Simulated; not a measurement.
Runs of the program on CoIr. Symmetry: R-3m, No. 166, trigonal system. The conventional cell has a = 2.648 Å, b = 2.648 Å, c = 12.494 Å, α = 90.00°, β = 90.00°, γ = 120.00°. Around Ir (site symmetry -3m) lie 6 Co at 2.58 Å and 6 Ir at 2.65 Å. Co (site symmetry -3m) has 6 Ir at 2.58 Å and 6 Co at 2.65 Å as nearest neighbours. The cell comes from a database or a generator and needn't be the stable form of this composition.

```csv
task,level,potentials or basis,spin,cutoff (eV),gap on the mesh (eV),pressure (GPa),moment (μB)
band structure,PBEsol,"all-electron LAPW, non-relativistic","collinear, ferromagnetic start",299,-,19.1,1.79
single point,PBEsol,"all-electron LAPW, scalar-relativistic",off,301,none,-9.9,-
band structure,LDA,"all-electron LAPW, scalar-relativistic","collinear, ferromagnetic start",300,-,(a),(b)
band structure,PBEsol,"all-electron LAPW, inner shells corrected to Dirac's equation","collinear, ferromagnetic start",301,-,-5.0,1.55
single point,PBEsol,"all-electron LAPW, scalar-relativistic","collinear, ferromagnetic start",301,none,-5.1,1.55
```

Alike in all rows: cell as given; k mesh 12 × 12 × 12; smearing fermi-dirac 0.05 eV; basis error allowed 0.001 eV/atom.

Problem. Fill in the values left out.

Solution. (a) -12.6; (b) 1.40.

Caveats: relativity is left out, which matters for the heavier elements (some runs).

A k mesh can miss the band edges, and the runs leave out spin-orbit coupling on Ir.

A gap of «none» marks a metal or a gap under the smearing width.

Not every run made on this cell is shown here.

Wall times with 2 atoms in the input: PBEsol single point (2 runs), 40 to 90 s each; PBEsol band structure (2 runs), 74 to 83 s each; LDA band structure, 94 s. They ran on 2 threads of various AMD EPYC and Arm Neoverse processors. Launch command: `dft run input.yaml --threads 2 --pin off --max-ram 6144MiB --backend cpu --events-out ev --progress --plain --runs-dir out`. This isn't a like-for-like benchmark. The hosts were shared, so the times are rough. The program was a development build.
